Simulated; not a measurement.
# MoH (quartet): one geometry, many settings

What do other methods and options give for MoH (quartet) at this geometry, and how long do they take?

The runs use an electronic-structure code, Gaussian basis; the settings change from run to run.

17 further runs of the same task are left out: 5 for a known fault of the program, 6 that didn't finish, 6 set aside as unsound or not needed.

## (1) The system

The geometry is a PBE0/def2-TZVP stationary point (not a proven minimum) of the parent state, kept for this charge and spin. No spin-orbit coupling is included. Elements past krypton take def2 core potentials.

2 atoms, charge 0, spin multiplicity 4.

Atoms are counted from 1 here; the program's logs count them from 0.

Bond lengths: Mo1–H2 1.689 Å.

## (2) CCSD(T) on ROHF/def2-SVP

The input, in.yaml:

```yaml
crystal:
  periodic: [false, false, false]
  atoms:
    - {symbol: Mo, position_ang: [0.000000, 0.000000, 0.000000]}
    - {symbol: H, position_ang: [0.000000, 0.000000, 1.688800]}
basis:
  gaussian: {orbitals: def2-SVP}
magnetization: {spin_polarized: false, initial_magnetization: 3}
correlation: {method: ccsd_t, electrons: outside_noble_gas}
output: {forces: true}
```

Started as:

```
dft run in.yaml --threads 1 --pin off --events-out ev --progress --plain --max-ram 2393MiB
```

The log of the run, shortened:

```text
Functional definition: HF
  name "HF"
  cite "Fock, Z. Phys. 61, 126 (1930) doi:10.1007/BF01340294"
  parent pbe
[...]
382 factors; integrals over basis functions are off by at most 8.9e-4 eV
[...]
mean field -1849.99183270 eV, -67.9859458822 hartree, gradient 5.7e-6 eV, S^2 3.750000; 41 other end points of the search recorded, 0 dependent functions left out
[...]
determinant -1849.99183270 eV, -67.9859458822 hartree, with singles and doubles -1853.45111475 eV, -68.1130721526 hartree
determinant -1849.94283544 eV, -67.9841452660 hartree, with singles and doubles -1853.33139704 eV, -68.1086726080 hartree
determinant -1849.76602383 eV, -67.9776475592 hartree, with singles and doubles -1852.92617157 eV, -68.0937808468 hartree
determinant -1849.68095944 eV, -67.9745215005 hartree, with singles and doubles -1852.76461046 eV, -68.0878435855 hartree
determinant -1849.66675459 eV, -67.9739994821 hartree, with singles and doubles -1852.82794346 eV, -68.0901710304 hartree
determinant -1849.52204829 eV, -67.9686816237 hartree, with singles and doubles -1852.73605131 eV, -68.0867940560 hartree
determinant -1849.43822125 eV, -67.9656010367 hartree, with singles and doubles -1852.66679442 eV, -68.0842489124 hartree
determinant -1849.21070376 eV, -67.9572399232 hartree, with singles and doubles -1852.50715886 eV, -68.0783824138 hartree
[...]
determinant -1846.72887183 eV, -67.8660342821 hartree, with singles and doubles -1849.65398518 eV, -67.9735302150 hartree
determinant -1846.56803302 eV, -67.8601235647 hartree, with singles and doubles -1849.42701551 eV, -67.9651892335 hartree
determinant -1846.54244085 eV, -67.8591830697 hartree, with singles and doubles -1849.37706305 eV, -67.9633535143 hartree
determinant -1849.99183270 eV, -67.9859458822 hartree, with singles and doubles -1853.45824477 eV, -68.1133341762 hartree
determinant -1849.94283544 eV, -67.9841452660 hartree, with singles and doubles -1853.34256897 eV, -68.1090831688 hartree
determinant -1849.76602383 eV, -67.9776475592 hartree, with singles and doubles -1852.95725990 eV, -68.0949233219 hartree
[...]
unrestricted determinant -1851.08982882 eV, -68.0262964955 hartree, S^2 4.7759
4 core orbitals not correlated: weight in the atoms' cores, before any rotation towards them, 0.999 or more for the frozen orbitals, at most 0.000 for the correlated occupied ones
reference -1849.99183270 eV, -67.9859458822 hartree; 5, 2 occupied and 27, 30 virtual orbitals, 382 factors
second order -2.75951033 eV of doubles, -0.03440019 eV of singles
cycle   1  -3.46641132 eV  change    7.5e-7 eV  update   6.9e-6
[...]
cycle  11  -3.46641189 eV  change    6.3e-8 eV  update   5.4e-8
perturbative correction -0.16389440 eV, -0.0060230081 hartree
[...]
Total energy: -1853.62213899 eV, -68.1193571776 hartree
Atom 0 at     0.000000     0.000000     0.000000 Å, force    -0.000000    -0.000000     0.036143 eV/Å
Atom 1 at     0.000000     0.000000     1.688800 Å, force     0.000000    -0.000000    -0.036143 eV/Å
Dipole moment:    -0.000000     0.000000    -0.419285 e Å
```

It took 16 s on 1 thread of Intel Xeon Platinum 8259CL at 2.50GHz, shared host.

From the report: correlation -3.6303 eV; T1 0.048; largest double amplitude 0.19.

## (3) CASSCF(3,7)/def2-SVP

The input, in.yaml:

```yaml
crystal:
  periodic: [false, false, false]
  atoms:
    - {symbol: Mo, position_ang: [0.000000, 0.000000, 0.000000]}
    - {symbol: H, position_ang: [0.000000, 0.000000, 1.688800]}
basis:
  gaussian: {orbitals: def2-SVP, fitting: {mean_field: def2-universal-jkfit}, point_charges: [{charge: -1.00, position_ang: [3.638, 0.671, 0.625]}]}
magnetization: {spin_polarized: false, initial_magnetization: 3}
correlation: {active_space: {window: {electrons: 3, orbitals: 7}}}
output: {forces: true}
```

Same command.

The log of the run, shortened:

```text
Functional definition: HF
  name "HF"
  cite "Fock, Z. Phys. 61, 126 (1930) doi:10.1007/BF01340294"
  parent pbe
[...]
273 factors; integrals over basis functions are off by at most 3.0e-1 eV
[...]
mean field -1850.40507134 eV, -68.0011321221 hartree, gradient 1.3e-6 eV, S^2 3.750000; 14 other end points of the search recorded, 0 dependent functions left out
reference -1850.40507134 eV, -68.0011321221 hartree; 9, 6 occupied and 27, 30 virtual orbitals, 273 factors
state -1850.59274813 eV, -68.0080291169 hartree
[...]
Total energy: -1850.59274813 eV, -68.0080291169 hartree
Atom 0 at     0.000000     0.000000     0.000000 Å, force     0.712648     0.131442     0.378519 eV/Å
Atom 1 at     0.000000     0.000000     1.688800 Å, force    -0.284954    -0.052558    -0.172764 eV/Å
Dipole moment:     0.742651     0.136976    -0.415241 e Å
```

Wall time 10 s (1 thread of Intel Xeon Platinum 8259CL at 2.50GHz, shared host).

From the report: 35 determinants; active occupations 1.00, 1.00, 1.00, 0.00, 0.00, 0.00, 0.00.

## (4) HF/def2-TZVP

The input, in.yaml:

```yaml
crystal:
  periodic: [false, false, false]
  atoms:
    - {symbol: Mo, position_ang: [0.000000, 0.000000, 0.000000]}
    - {symbol: H, position_ang: [0.000000, 0.000000, 1.688800]}
basis:
  gaussian: {orbitals: def2-TZVP}
magnetization: {spin_polarized: true, initial_magnetization: 3}
hamiltonian: {xc: hf, pseudopotentials: {relativity: scalar}}
output: {forces: true, orbitals: {seedname: orbitals}}
```

Launched as before.

The log of the run, shortened:

```text
Functional definition: HF
  name "HF"
  cite "Fock, Z. Phys. 61, 126 (1930) doi:10.1007/BF01340294"
  parent pbe
[...]
407 factors; integrals over basis functions are off by at most 1.2e-3 eV
[...]
mean field -1851.67485660 eV, -68.0477958699 hartree, gradient 3.0e-6 eV, S^2 4.777965; 14 other end points of the search recorded, 0 dependent functions left out
[...]
reference -1851.67485660 eV, -68.0477958699 hartree; 9, 6 occupied and 37, 40 virtual orbitals, 407 factors
Total energy: -1851.67485660 eV, -68.0477958699 hartree
Relativity: scalar
Atom 0 at     0.000000     0.000000     0.000000 Å, force     0.000000    -0.000000    -0.867374 eV/Å
Atom 1 at     0.000000     0.000000     1.688800 Å, force    -0.000000     0.000000     0.867374 eV/Å
Dipole moment:     0.000000     0.000000    -0.101546 e Å
```

It took 3.2 s on 1 thread of Intel Xeon Platinum 8259CL at 2.50GHz, shared host.

From the report: ⟨S²⟩ of the determinant 4.778 (pure quartet: 3.75). The determinant is far from a pure spin state, so its energy mixes those of several spin states (harmless only where they are near-degenerate, as at dissociation).

## (5) CISD/def2-TZVPP

The input, in.yaml:

```yaml
crystal:
  periodic: [false, false, false]
  atoms:
    - {symbol: Mo, position_ang: [0.000000, 0.000000, 0.000000]}
    - {symbol: H, position_ang: [0.000000, 0.000000, 1.688800]}
basis:
  gaussian: {orbitals: def2-TZVPP}
magnetization: {spin_polarized: false, initial_magnetization: 3}
correlation: {active_space: {ras: {orbitals: [2, 3, 61], electrons: 7, max_holes: 2, max_particles: 2}, fixed_orbitals: true}}
output: {forces: true}
```

The command is unchanged.

The log of the run, shortened:

```text
Functional definition: HF
  name "HF"
  cite "Fock, Z. Phys. 61, 126 (1930) doi:10.1007/BF01340294"
  parent pbe
[...]
450 factors; integrals over basis functions are off by at most 1.2e-3 eV
[...]
mean field -1850.59284888 eV, -68.0080328194 hartree, gradient 1.9e-6 eV, S^2 3.750000; 21 other end points of the search recorded, 0 dependent functions left out
reference -1850.59284888 eV, -68.0080328194 hartree; 9, 6 occupied and 61, 64 virtual orbitals, 450 factors
state -1854.61971158 eV, -68.1560172942 hartree
[...]
Total energy: -1854.61971158 eV, -68.1560172942 hartree
Atom 0 at     0.000000     0.000000     0.000000 Å, force     0.000000    -0.000000     0.226602 eV/Å
Atom 1 at     0.000000     0.000000     1.688800 Å, force    -0.000000     0.000000    -0.226602 eV/Å
Dipole moment:    -0.000000    -0.000000    -0.473490 e Å
```

It took 47 s on 1 thread of Intel Xeon Platinum 8259CL at 2.50GHz, shared host; peak memory 0.73 GiB.

From the report: 53,720 determinants.

## (6) CASSCF(7,8)/def2-SVP

The input, in.yaml:

```yaml
crystal:
  periodic: [false, false, false]
  atoms:
    - {symbol: Mo, position_ang: [0.000000, 0.000000, 0.000000]}
    - {symbol: H, position_ang: [0.000000, 0.000000, 1.688800]}
basis:
  gaussian: {orbitals: def2-SVP}
magnetization: {spin_polarized: false, initial_magnetization: 3}
correlation: {active_space: {window: {electrons: 7, orbitals: 8}, states: [{multiplicity: 4, weights: [1, 0.5]}], root: 1}}
output: {forces: true}
```

Launched as before.

The log of the run, shortened:

```text
Functional definition: HF
  name "HF"
  cite "Fock, Z. Phys. 61, 126 (1930) doi:10.1007/BF01340294"
  parent pbe
[...]
616 factors; integrals over basis functions are off by at most 1.2e-7 eV
[...]
mean field -1849.99184534 eV, -67.9859463467 hartree, gradient 5.7e-6 eV, S^2 3.750000; 23 other end points of the search recorded, 0 dependent functions left out
reference -1849.99184534 eV, -67.9859463467 hartree; 9, 6 occupied and 27, 30 virtual orbitals, 616 factors
state -1851.18612095 eV, -68.0298351659 hartree
state -1851.07688649 eV, -68.0258208734 hartree
[...]
the orbitals are reached from those of the next higher spin: the first search ends at -1850.90959701 eV, -68.0196730985 hartree
[...]
Total energy: -1851.07688649 eV, -68.0258208734 hartree
Atom 0 at     0.000000     0.000000     0.000000 Å, force    -0.000000    -0.000000    -0.284563 eV/Å
Atom 1 at     0.000000     0.000000     1.688800 Å, force     0.000000     0.000000     0.284563 eV/Å
Dipole moment:    -0.000000    -0.000000    -0.420257 e Å
```

Wall time 81 s (1 thread of Intel Xeon Platinum 8259CL at 2.50GHz, shared host).

From the report: 1,568 determinants; active occupations (of the averaged states) 1.94, 1.79, 1.00, 0.99, 0.72, 0.44, 0.06, 0.05.

## (7) All runs side by side

| level | correlated | functions | energy (eV) | time |
| --- | --- | --- | --- | --- |
| CCSD(T) on ROHF/def2-SVP | outside noble gas | 36 | -1853.6221 | 16 s |
| CASSCF(3,7)/def2-SVP (beside a point charge) |  | 36 | -1850.5927 | 10 s |
| HF/def2-TZVP (relativity set) |  | 46 | -1851.6749 | 3.2 s |
| CISD/def2-TZVPP | outside noble gas | 70 | -1854.6197 | 47 s |
| CASSCF(7,8)/def2-SVP (excited root 1 of an average) |  | 36 | -1851.0769 | 81 s |

## (8) Summary of results

| quantity | value |
| --- | --- |
| runs | 5 |
| quickest | HF/def2-TZVP (relativity set), 3.2 s |
| slowest | CASSCF(7,8)/def2-SVP (excited root 1 of an average), 81 s |

In words: Total energies in different bases, with other cores or another treatment of relativity can't be set against each other. CASSCF(7,8)/def2-SVP (excited root 1 of an average) took 25 times as long as HF/def2-TZVP (relativity set); the jobs differ in more than the method.
